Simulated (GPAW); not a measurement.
Runs of GPAW 26.7.0 on AlFe3B. Symmetry: Pm-3m, No. 221, cubic system. The conventional cell has a = 3.822 Å, b = 3.822 Å, c = 3.822 Å, α = 90.00°, β = 90.00°, γ = 90.00°. Around Fe (site symmetry 4/mmm) lie 2 B at 1.91 Å. Al (site symmetry m-3m) has 12 Fe at 2.70 Å as nearest neighbours. B (site symmetry m-3m) has 6 Fe at 1.91 Å as nearest neighbours. The cell comes from a database or a generator and needn't be the stable form of this composition.

```csv
level,U,pressure (GPa),moment (μB)
PBEsol+U,Fe d U = 1 eV,-1.6,5.05
PBEsol+U,Fe d U = 3 eV,9.0,(a)
PBEsol+U,Fe d U = 4 eV,17.9,7.59
PBEsol+U,Fe d U = 2 eV,5.4,(c)
PBEsol,-,(b),4.12
PBEsol+U,Fe d U = 6 eV,30.8,8.58
PBEsol+U,Fe d U = 8 eV,42.1,9.26
```

Alike in all rows: task band structure; potentials or basis PAW data sets generated in the run's folder for this functional, pw; spin collinear, ferromagnetic start; cell as given; k mesh 7 × 7 × 7; cutoff (eV) 800; smearing fermi-dirac 0.05 eV.

Question: Fill in the values left out.

Answer: (a) 6.72; (b) -5.6; (c) 6.32.

Caveats: the U is typed as a test and isn't derived for this compound (some runs); the pressure on the cell as given is tens of GPa (some runs).

Wall-clock times with 5 atoms in the input: PBEsol band structure, 3.5 min; PBEsol+U band structure (6 runs), 3.5 to 4.4 min each. They ran on one thread of Arm Neoverse V2. The times give a sense of scale, and aren't a controlled comparison. The hosts were shared with other jobs.
